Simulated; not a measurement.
A first try at a convergence test of the k-point mesh of ZrAu, space group P4/mmm, using the program, Python API.

The script, `zrau.py`:
```python
'''Convergence of ZrAu with the k-point mesh.'''

import dft as az
import matplotlib.pyplot as plt

cell = (
    az.Lattice((3.16566, 0.0, 0.0), (0.0, 3.16566, 0.0), (0.0, 0.0, 3.91754))
    .atom('Zr', (0.0, 0.0, 0.0))
    .atom('Au', (0.5, 0.5, 0.5))
)

setup = (
    cell.calculation()
    .functional(az.Functional.PBESOL)
    .pseudopotentials('paw')
    .basis(34 * az.Ry)
    .occupations('Marzari-Vanderbilt')
)

rows = []
for value in [(2, 2, 2), (3, 3, 3), (4, 4, 4), (6, 6, 5), (7, 7, 6), (9, 9, 7)]:
    data = setup.kpoints(*value).run(threads=1).report
    rows.append((value, data['free_energy_ev'] / len(data['lattice']['sites']), data['n_iterations'], data['n_kpoints']))

print('        mesh   F/atom (eV)    iterations      k-points')
for row in rows:
    print(f'{str(row[0]):>12s}  {row[1]:12.5f}  {row[2]:12d}  {row[3]:12d}')

# differences from the last row
for row in rows[:-1]:
    shift = 1000 * (row[1] - rows[-1][1])
    print(f'{row[0]}: {shift:+.2f} meV/atom' + ('  (within 2 meV)' if abs(shift) < 2 else ''))
plt.figure(figsize=(4.5, 3))
plt.plot([str(row[0]) for row in rows], [1000 * (row[1] - rows[-1][1]) for row in rows], 'o-')
plt.xlabel('mesh')
plt.ylabel('F - F(last) (meV/atom)')
plt.tight_layout()
plt.savefig('kconv.png', dpi=100)
```

`python zrau.py` gives:
```text
Traceback (most recent call last):
  File "zrau.py", line 7, in <module>
    az.Lattice((3.16566, 0.0, 0.0), (0.0, 3.16566, 0.0), (0.0, 0.0, 3.91754))
    ~~~~~~~~~~^^^^^^^^^^^^^^^^^^^^^^^^^^^^^^^^^^^^^^^^^^^^^^^^^^^^^^^^^^^^^^^
TypeError: Lattice.__init__() takes 1 positional argument but 4 were given
```

Find the fault and give the corrected script.

The fault: a lattice is made by Lattice.of, not by the class itself. The change:

```diff
--- before
+++ after
@@ -6,3 +6,3 @@
 cell = (
-    az.Lattice((3.16566, 0.0, 0.0), (0.0, 3.16566, 0.0), (0.0, 0.0, 3.91754))
+    az.Lattice.of((3.16566, 0.0, 0.0), (0.0, 3.16566, 0.0), (0.0, 0.0, 3.91754))
     .atom('Zr', (0.0, 0.0, 0.0))
```

After the fix:

```console
$ python zrau.py
        mesh   F/atom (eV)    iterations      k-points
   (2, 2, 2)   -8568.39253             8             6
   (3, 3, 3)   -8568.42402             6             6
   (4, 4, 4)   -8568.47833             5            18
   (6, 6, 5)   -8568.39418             5            30
   (7, 7, 6)   -8568.38618             6            40
   (9, 9, 7)   -8568.39014             6            60
(2, 2, 2): -2.39 meV/atom
(3, 3, 3): -33.88 meV/atom
(4, 4, 4): -88.18 meV/atom
(6, 6, 5): -4.04 meV/atom
(7, 7, 6): +3.96 meV/atom
```

Caveats:
- Spin is left out of this run.
- Spin-orbit coupling, which matters for elements this heavy, is left out.
- This cell is a computed structure, which may not be the phase found in nature.
- Shifts are counted from the finest mesh, which is itself no proven limit.
- The whole script took 7.4 s on 1 thread of Intel(R) Xeon(R) Platinum 8488C (Sapphire Rapids), with other jobs on the host, peak memory 0.47 GiB.

(Lines on the test bed's own set-up are left out of the output.)
